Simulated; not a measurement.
**C₂H₃OSb: one molecule under many settings**

How do the results and run time of C₂H₃OSb respond when the settings are drawn wide?

Method: the settings change from run to run; program: unnamed code, Gaussian basis.

## Step 1: The molecule

The structure was relaxed beforehand with PBE0-D4 in a triple-zeta def2 set. Sb takes a core potential in def2 sets; no spin-orbit term is included.

SMILES `C#C[O][SbH2]`, 7 atoms, charge 0, spin multiplicity 1.

Atoms are counted from 1 here; the program's logs count them from 0.

Bond lengths: C1–C2 1.203 Å, C1–H5 1.062 Å, C2–O3 1.283 Å, O3–Sb4 2.018 Å, Sb4–H6 1.713 Å, Sb4–H7 1.712 Å. Angles: C2–C1–H5 178.8°, C1–C2–O3 179.1°, C2–O3–Sb4 119.6°, O3–Sb4–H6 94.0°, O3–Sb4–H7 94.0°, H6–Sb4–H7 90.2°.

## Step 2: PBE0/def2-TZVP

Set apart from the defaults: atoms shaken by 0.15 Å, D3(BJ) dispersion, the search for lower states set to off.

Contents of in.yaml:

```yaml
crystal:
  periodic: [false, false, false]
  atoms:
    - {symbol: C, position_ang: [2.086892, 0.106774, 0.104104]}
    - {symbol: C, position_ang: [1.036702, -0.421341, 0.529239]}
    - {symbol: O, position_ang: [-0.334117, -0.987195, 0.630598]}
    - {symbol: Sb, position_ang: [-2.012852, -0.274063, -0.168124]}
    - {symbol: H, position_ang: [2.611956, 0.600090, 0.300819]}
    - {symbol: H, position_ang: [-1.503588, 1.060646, 0.627881]}
    - {symbol: H, position_ang: [-1.463836, 0.259560, -1.867892]}
basis:
  gaussian: {orbitals: def2-TZVP}
hamiltonian: {xc: {name: PBE0}, dispersion: d3bj}
scf: {lower_state_search: off}
output: {forces: true}
```

On the command line:

```sh
$ dft run in.yaml --threads 2 --pin off --events-out ev --progress --plain --max-ram 4352MiB
```

What it wrote (excerpt; [...] marks lines left out):

```text
Functional definition: PBE0
  name "PBE0"
  cite "Adamo & Barone, J. Chem. Phys. 110, 6158 (1999) doi:10.1063/1.478522"
  cite "Perdew, Burke & Ernzerhof, Phys. Rev. Lett. 77, 3865 (1996) doi:10.1103/PhysRevLett.77.3865"
  parent pbe
[...]
1084 factors; their error is unknown
[...]
mean field -10696.24114328 eV, -393.0796118430 hartree, gradient 8.9e-6 eV, S^2 0.000000; 0 other end points of the search recorded, 0 dependent functions left out
[...]
reference -10696.24117449 eV, -393.0796129898 hartree; 23, 23 occupied and 138, 138 virtual orbitals, 1084 factors
Total energy: -10696.36576288 eV, -393.0841915288 hartree
Atom 0 at     2.086892     0.106774     0.104104 Å, force   -27.815861   -24.006633    -6.503639 eV/Å
Atom 1 at     1.036702    -0.421341     0.529239 Å, force    -3.535986    -0.569182    -1.817163 eV/Å
Atom 2 at    -0.334117    -0.987195     0.630598 Å, force     6.234489     0.909495    -0.134884 eV/Å
Atom 3 at    -2.012852    -0.274063    -0.168124 Å, force     0.426917    -0.259463    -1.537432 eV/Å
Atom 4 at     2.611956     0.600090     0.300819 Å, force    25.150809    22.724288     8.337495 eV/Å
Atom 5 at    -1.503588     1.060646     0.627881 Å, force    -0.195675     1.519941     0.178600 eV/Å
Atom 6 at    -1.463836     0.259560    -1.867892 Å, force    -0.264693    -0.318446     1.477022 eV/Å
Dipole moment:    -0.594883     0.230621    -0.096709 e Å
Checks for a lower state left out: stability, starts, cluster_reference, orbital_swaps, neighbouring_geometries, increment
```

Run time: 2 s. Hardware: 2 threads of AMD EPYC 9B14, shared host; peak memory 0.33 GiB.

Largest force 37.314 eV/Å, dipole 3.10 D.

## Step 3: B2GP-PLYP/def2-TZVP

This run has charge +1, multiplicity 2, atoms shaken by 0.03 Å, relativity set to none.

Contents of in.yaml:

```yaml
crystal:
  periodic: [false, false, false]
  atoms:
    - {symbol: C, position_ang: [1.857405, 0.058076, 0.304078]}
    - {symbol: C, position_ang: [0.771545, -0.478936, 0.439416]}
    - {symbol: O, position_ang: [-0.319077, -1.141342, 0.611699]}
    - {symbol: Sb, position_ang: [-2.003108, -0.357569, -0.239463]}
    - {symbol: H, position_ang: [2.750027, 0.489043, 0.266819]}
    - {symbol: H, position_ang: [-1.618772, 1.302694, 0.268469]}
    - {symbol: H, position_ang: [-1.286697, 0.009641, -1.725144]}
basis:
  gaussian: {orbitals: def2-TZVP}
total_charge: 1
magnetization: {spin_polarized: true, initial_magnetization: 1}
hamiltonian: {xc: {name: B2GP-PLYP}, pseudopotentials: {relativity: none}}
output: {forces: true}
```

Launched as before.

What it wrote (excerpt; [...] marks lines left out):

```text
Functional definition: B2GP-PLYP
  name "B2GP-PLYP"
  cite "Karton, Tarnopolsky, Lamère, Schatz & Martin, J. Phys. Chem. A 112, 12868 (2008) doi:10.1021/jp801805p"
  cite "Becke, Phys. Rev. A 38, 3098 (1988) doi:10.1103/PhysRevA.38.3098"
  cite "Lee, Yang & Parr, Phys. Rev. B 37, 785 (1988) doi:10.1103/PhysRevB.37.785"
[...]
1214 factors; integrals over basis functions are off by at most 1.0e-3 eV
[...]
mean field -10676.58990142 eV, -392.3574420246 hartree, gradient 4.8e-6 eV, S^2 0.765710; 4 other end points of the search recorded, 0 dependent functions left out
7 core orbitals not correlated: weight in the atoms' cores, before any rotation towards them, 1.000 or more for the frozen orbitals, at most 0.000 for the correlated occupied ones
reference -10676.59002095 eV, -392.3574464172 hartree; 16, 15 occupied and 138, 139 virtual orbitals, 1214 factors
second order -26.03302833 eV of doubles, -0.00000000 eV of singles
[...]
Total energy: -10685.96191115 eV, -392.7018570295 hartree
Atom 0 at     1.857405     0.058076     0.304078 Å, force    -1.721110    -0.767194     0.132576 eV/Å
Atom 1 at     0.771545    -0.478936     0.439416 Å, force    -4.404595    -3.237969     0.926152 eV/Å
Atom 2 at    -0.319077    -1.141342     0.611699 Å, force     4.727999     1.999516    -0.240700 eV/Å
Atom 3 at    -2.003108    -0.357569    -0.239463 Å, force    -2.114574     1.521973    -0.335154 eV/Å
Atom 4 at     2.750027     0.489043     0.266819 Å, force     3.340991     1.670012    -0.267333 eV/Å
Atom 5 at    -1.618772     1.302694     0.268469 Å, force    -0.120917    -1.022244    -0.130774 eV/Å
Atom 6 at    -1.286697     0.009641    -1.725144 Å, force     0.292206    -0.164095    -0.084767 eV/Å
Dipole moment:     1.049255     0.271435     0.028605 e Å
```

Wall time 28 s (2 threads of AMD EPYC 9B14, shared host); peak memory 0.89 GiB.

Largest force 5.545 eV/Å, ⟨S²⟩ 0.766.

## Step 4: PBE-QIDH/def2-SVPD

This run has charge -1, multiplicity 2, a point charge of -1.00 e beside it, relativity set to none, high accuracy.

Contents of in.yaml:

```yaml
crystal:
  periodic: [false, false, false]
  atoms:
    - {symbol: C, position_ang: [1.828960, 0.042671, 0.337373]}
    - {symbol: C, position_ang: [0.764932, -0.504721, 0.457087]}
    - {symbol: O, position_ang: [-0.361979, -1.102864, 0.595255]}
    - {symbol: Sb, position_ang: [-2.019813, -0.310910, -0.239584]}
    - {symbol: H, position_ang: [2.777917, 0.509771, 0.243669]}
    - {symbol: H, position_ang: [-1.674913, 1.278756, 0.295837]}
    - {symbol: H, position_ang: [-1.253804, 0.019098, -1.735237]}
basis:
  gaussian: {orbitals: def2-SVPD, point_charges: [{charge: -1.00, position_ang: [5.348, -0.541, 0.954]}]}
total_charge: -1
magnetization: {spin_polarized: true, initial_magnetization: 1}
hamiltonian: {xc: {name: PBE-QIDH}, pseudopotentials: {relativity: none}}
accuracy: high
```

Same command.

What it wrote (excerpt; [...] marks lines left out):

```text
Functional definition: PBE-QIDH
  name "PBE-QIDH"
  cite "Brémond, Sancho-García, Pérez-Jiménez & Adamo, J. Chem. Phys. 141, 031101 (2014) doi:10.1063/1.4890314"
  cite "Perdew, Burke & Ernzerhof, Phys. Rev. Lett. 77, 3865 (1996) doi:10.1103/PhysRevLett.77.3865"
[...]
2522 factors; integrals over basis functions are off by at most 3.2e-9 eV
[...]
mean field -10679.57818531 eV, -392.4672594322 hartree, gradient 1.0e-7 eV, S^2 0.756067; 2 other end points of the search recorded, 0 dependent functions left out
7 core orbitals not correlated: weight in the atoms' cores, before any rotation towards them, 1.000 or more for the frozen orbitals, at most 0.000 for the correlated occupied ones
reference -10679.57818679 eV, -392.4672594865 hartree; 17, 16 occupied and 95, 96 virtual orbitals, 2522 factors
second order -18.68432447 eV of doubles, -0.00000000 eV of singles
Total energy: -10685.80629495 eV, -392.6961382397 hartree
```

It took 11 s on 2 threads of AMD EPYC 9B14, shared host; peak memory 0.69 GiB.

⟨S²⟩ 0.756.

## Step 5: SPW92/STO-3G

Set apart from the defaults: atoms shaken by 0.03 Å, finite nuclei.

Contents of in.yaml:

```yaml
crystal:
  periodic: [false, false, false]
  atoms:
    - {symbol: C, position_ang: [1.847661, 0.092082, 0.349092]}
    - {symbol: C, position_ang: [0.721599, -0.582487, 0.446003]}
    - {symbol: O, position_ang: [-0.378000, -1.105003, 0.630887]}
    - {symbol: Sb, position_ang: [-1.983954, -0.280390, -0.283154]}
    - {symbol: H, position_ang: [2.806388, 0.494113, 0.256475]}
    - {symbol: H, position_ang: [-1.653476, 1.264671, 0.369712]}
    - {symbol: H, position_ang: [-1.221257, 0.033915, -1.733624]}
basis:
  gaussian: {orbitals: STO-3G, nuclear_model: gaussian}
hamiltonian: {xc: {name: SPW92}}
output: {forces: true}
```

Launched as before.

What it wrote (excerpt; [...] marks lines left out):

```text
Functional definition: SPW92
  name "SPW92"
  cite "Dirac, Proc. Camb. Phil. Soc. 26, 376 (1930) doi:10.1017/S0305004100016108"
  cite "Slater, Phys. Rev. 81, 385 (1951) doi:10.1103/PhysRev.81.385"
  cite "Perdew & Wang, Phys. Rev. B 45, 13244 (1992) doi:10.1103/PhysRevB.45.13244"
[...]
529 factors; integrals over basis functions are off by at most 3.3e-5 eV
[...]
mean field -174080.06073158 eV, -6397.3242361823 hartree, gradient 1.3e-5 eV, S^2 0.000000; 0 other end points of the search recorded, 0 dependent functions left out
[...]
reference -174080.06075139 eV, -6397.3242369103 hartree; 37, 37 occupied and 8, 8 virtual orbitals, 529 factors
Total energy: -174080.06075139 eV, -6397.3242369103 hartree
Atom 0 at     1.847661     0.092082     0.349092 Å, force    -8.888446    -4.938135     0.825931 eV/Å
Atom 1 at     0.721599    -0.582487     0.446003 Å, force    13.783354     7.660178    -1.648524 eV/Å
Atom 2 at    -0.378000    -1.105003     0.630887 Å, force    -5.915180    -3.433515     1.201646 eV/Å
Atom 3 at    -1.983954    -0.280390    -0.283154 Å, force    -0.872355     0.533381     0.116465 eV/Å
Atom 4 at     2.806388     0.494113     0.256475 Å, force     1.665511     0.533627    -0.196222 eV/Å
Atom 5 at    -1.653476     1.264671     0.369712 Å, force     0.013393    -0.476473    -0.359339 eV/Å
Atom 6 at    -1.221257     0.033915    -1.733624 Å, force     0.213723     0.120937     0.060043 eV/Å
Dipole moment:    -0.295251     0.249158    -0.257066 e Å
```

It took 0.55 s on 2 threads of AMD EPYC 9B14, shared host.

Largest force 15.855 eV/Å, dipole 2.23 D.

## Step 6: CAM-B3LYP/def2-mTZVP

Set apart from the defaults: atoms shaken by 0.15 Å, finite nuclei, a point charge of 1.00 e beside it, D3(BJ) dispersion, high accuracy.

Contents of in.yaml:

```yaml
crystal:
  periodic: [false, false, false]
  atoms:
    - {symbol: C, position_ang: [1.866616, -0.087070, 0.369979]}
    - {symbol: C, position_ang: [0.501293, -0.393034, 0.361479]}
    - {symbol: O, position_ang: [-0.459135, -1.302803, 0.590165]}
    - {symbol: Sb, position_ang: [-1.874139, -0.490808, -0.294211]}
    - {symbol: H, position_ang: [2.536627, 0.728075, 0.246297]}
    - {symbol: H, position_ang: [-1.694046, 1.339953, 0.537330]}
    - {symbol: H, position_ang: [-1.289286, -0.053160, -1.661090]}
basis:
  gaussian: {orbitals: def2-mTZVP, nuclear_model: gaussian, point_charges: [{charge: 1.00, position_ang: [7.320, -0.010, -0.242]}]}
hamiltonian: {xc: {name: CAM-B3LYP}, dispersion: d3bj}
accuracy: high
```

The command is unchanged.

What it wrote (excerpt; [...] marks lines left out):

```text
Functional definition: CAM-B3LYP
  name "CAM-B3LYP"
  cite "Yanai, Tew & Handy, Chem. Phys. Lett. 393, 51 (2004) doi:10.1016/j.cplett.2004.06.011"
  cite "Iikura, Tsuneda, Yanai & Hirao, J. Chem. Phys. 115, 3540 (2001) doi:10.1063/1.1383587"
  cite "Becke, Phys. Rev. A 38, 3098 (1988) doi:10.1103/PhysRevA.38.3098"
  cite "Lee, Yang & Parr, Phys. Rev. B 37, 785 (1988) doi:10.1103/PhysRevB.37.785"
  cite "Vosko, Wilk & Nusair, Can. J. Phys. 58, 1200 (1980) doi:10.1139/p80-159"
[...]
  # Exact exchange under (alpha + beta erf(omega r))/r, Becke's under what is left of 1/r.
[...]
2241 factors; integrals over basis functions are off by at most 3.8e-9 eV
473 factors; integrals over basis functions are off by at most 3.0e-9 eV
[...]
mean field -10700.83372037 eV, -393.2483859380 hartree, gradient 1.7e-8 eV, S^2 0.000000; 0 other end points of the search recorded, 0 dependent functions left out
reference -10700.83374012 eV, -393.2483866637 hartree; 23, 23 occupied and 84, 84 virtual orbitals, 2241 factors
Total energy: -10700.96045524 eV, -393.2530433587 hartree
```

It took 4.8 s on 2 threads of AMD EPYC 9B14, shared host; peak memory 0.48 GiB.

## Step 7: HSE06/def2-mTZVPP

Set apart from the defaults: atoms shaken by 0.15 Å.

Contents of in.yaml:

```yaml
crystal:
  periodic: [false, false, false]
  atoms:
    - {symbol: C, position_ang: [1.680210, 0.209261, 0.366297]}
    - {symbol: C, position_ang: [0.763927, -0.918704, 0.491485]}
    - {symbol: O, position_ang: [-0.233159, -1.161357, 0.520134]}
    - {symbol: Sb, position_ang: [-2.337668, -0.259173, -0.134371]}
    - {symbol: H, position_ang: [2.667150, 0.424161, 0.138327]}
    - {symbol: H, position_ang: [-1.784738, 1.230307, 0.001542]}
    - {symbol: H, position_ang: [-1.464723, -0.091203, -1.643464]}
basis:
  gaussian: {orbitals: def2-mTZVPP}
hamiltonian: {xc: {name: HSE06}}
output: {forces: true}
```

The command is unchanged.

What it wrote (excerpt; [...] marks lines left out):

```text
Functional definition: HSE06
  name "HSE06"
  cite "Heyd, Scuseria & Ernzerhof, J. Chem. Phys. 118, 8207 (2003) doi:10.1063/1.1564060"
  cite "Krukau, Vydrov, Izmaylov & Scuseria, J. Chem. Phys. 125, 224106 (2006) doi:10.1063/1.2404663"
  cite "Heyd & Scuseria, J. Chem. Phys. 120, 7274 (2004) doi:10.1063/1.1668634"
  cite "Ernzerhof & Perdew, J. Chem. Phys. 109, 3313 (1998) doi:10.1063/1.476928"
  cite "Perdew, Burke & Ernzerhof, Phys. Rev. Lett. 77, 3865 (1996) doi:10.1103/PhysRevLett.77.3865"
  parent pbe
[...]
  # The whole range is PBE's own exchange, as in plane waves. The composition of these papers is wPBEh.
[...]
1120 factors; integrals over basis functions are off by at most 1.0e-3 eV
79 factors; integrals over basis functions are off by at most 4.4e-7 eV
[...]
mean field -10696.12453429 eV, -393.0753265415 hartree, gradient 3.3e-5 eV, S^2 0.000000; 1 other end points of the search recorded, 0 dependent functions left out
[...]
reference -10696.12457634 eV, -393.0753280869 hartree; 23, 23 occupied and 90, 90 virtual orbitals, 1120 factors
Total energy: -10696.12457634 eV, -393.0753280869 hartree
Atom 0 at     1.680210     0.209261     0.366297 Å, force    -5.074480    -4.956108     1.745599 eV/Å
Atom 1 at     0.763927    -0.918704     0.491485 Å, force    29.904180    13.965609    -2.723152 eV/Å
Atom 2 at    -0.233159    -1.161357     0.520134 Å, force   -26.628242    -8.714369     2.098944 eV/Å
Atom 3 at    -2.337668    -0.259173    -0.134371 Å, force    -0.132914    -1.539837    -1.395798 eV/Å
Atom 4 at     2.667150     0.424161     0.138327 Å, force     1.795658    -0.342318    -0.681844 eV/Å
Atom 5 at    -1.784738     1.230307     0.001542 Å, force     0.693787     2.015008     0.731831 eV/Å
Atom 6 at    -1.464723    -0.091203    -1.643464 Å, force    -0.557990    -0.427985     0.224420 eV/Å
Dipole moment:    -0.769434    -0.108186    -0.190183 e Å
```

Wall time 2.9 s (2 threads of AMD EPYC 9B14, shared host); peak memory 0.25 GiB.

Largest force 33.117 eV/Å, dipole 3.84 D.

## Step 8: BHLYP/def2-mTZVP

Options: D4 dispersion.

Contents of in.yaml:

```yaml
crystal:
  periodic: [false, false, false]
  atoms:
    - {symbol: C, position_ang: [1.828960, 0.042671, 0.337373]}
    - {symbol: C, position_ang: [0.764932, -0.504721, 0.457087]}
    - {symbol: O, position_ang: [-0.361979, -1.102864, 0.595255]}
    - {symbol: Sb, position_ang: [-2.019813, -0.310910, -0.239584]}
    - {symbol: H, position_ang: [2.777917, 0.509771, 0.243669]}
    - {symbol: H, position_ang: [-1.674913, 1.278756, 0.295837]}
    - {symbol: H, position_ang: [-1.253804, 0.019098, -1.735237]}
basis:
  gaussian: {orbitals: def2-mTZVP}
hamiltonian: {xc: {name: BHLYP}, dispersion: d4}
output: {forces: true}
```

The command is unchanged.

What it wrote (excerpt; [...] marks lines left out):

```text
Functional definition: BHLYP
  name "BHLYP"
  cite "Becke, J. Chem. Phys. 98, 1372 (1993) doi:10.1063/1.464304"
  cite "Becke, Phys. Rev. A 38, 3098 (1988) doi:10.1103/PhysRevA.38.3098"
  cite "Lee, Yang & Parr, Phys. Rev. B 37, 785 (1988) doi:10.1103/PhysRevB.37.785"
[...]
1083 factors; integrals over basis functions are off by at most 7.5e-4 eV
[...]
mean field -10701.78869887 eV, -393.2834807507 hartree, gradient 5.8e-5 eV, S^2 0.000000; 0 other end points of the search recorded, 0 dependent functions left out
[...]
reference -10701.78887166 eV, -393.2834871004 hartree; 23, 23 occupied and 84, 84 virtual orbitals, 1083 factors
Total energy: -10701.98552714 eV, -393.2907140562 hartree
Atom 0 at     1.828960     0.042671     0.337373 Å, force    -0.920023    -0.469029     0.100844 eV/Å
Atom 1 at     0.764932    -0.504721     0.457087 Å, force     1.209436     0.479425    -0.047447 eV/Å
Atom 2 at    -0.361979    -1.102864     0.595255 Å, force     0.123275     0.141384    -0.062326 eV/Å
Atom 3 at    -2.019813    -0.310910    -0.239584 Å, force    -0.039081     0.099123    -0.069475 eV/Å
Atom 4 at     2.777917     0.509771     0.243669 Å, force    -0.307034    -0.140974     0.024080 eV/Å
Atom 5 at    -1.674913     1.278756     0.295837 Å, force    -0.026344    -0.075554    -0.006067 eV/Å
Atom 6 at    -1.253804     0.019098    -1.735237 Å, force    -0.040229    -0.034375     0.060391 eV/Å
Dipole moment:    -0.610040     0.185200    -0.241302 e Å
```

Wall time 1.8 s (2 threads of AMD EPYC 9B14, shared host).

Largest force 1.302 eV/Å, dipole 3.27 D.

## Step 9: The runs in one table

| level | charge | multiplicity | geometry | functions | energy (eV) | time |
| --- | --- | --- | --- | --- | --- | --- |
| PBE0/def2-TZVP | 0 | 1 | shaken | 161 | -10696.366 | 2 s |
| B2GP-PLYP/def2-TZVP | 1 | 2 | shaken | 161 | -10685.962 | 28 s |
| PBE-QIDH/def2-SVPD | -1 | 2 | relaxed, point charge | 119 | -10685.806 | 11 s |
| SPW92/STO-3G | 0 | 1 | shaken | 45 | -174080.061 | 0.55 s |
| CAM-B3LYP/def2-mTZVP | 0 | 1 | shaken, point charge | 107 | -10700.960 | 4.8 s |
| HSE06/def2-mTZVPP | 0 | 1 | shaken | 113 | -10696.125 | 2.9 s |
| BHLYP/def2-mTZVP | 0 | 1 | relaxed | 107 | -10701.986 | 1.8 s |

## Step 10: Outcome

```
quantity                      value
    runs                          7
quickest       SPW92/STO-3G, 0.55 s
 slowest  B2GP-PLYP/def2-TZVP, 28 s
```

What this shows: The runs differ in state or geometry as well as level, so their energies can't be set against each other. B2GP-PLYP/def2-TZVP took 51 times as long as SPW92/STO-3G. The jobs differ in tasks and options as well as level. At the PBE0-D4/def2-TZVP geometry and in the same state, runs without warnings or point charges leave forces up to 1.30 eV/Å (BHLYP/def2-mTZVP), against 37.3 eV/Å where the atoms were moved.
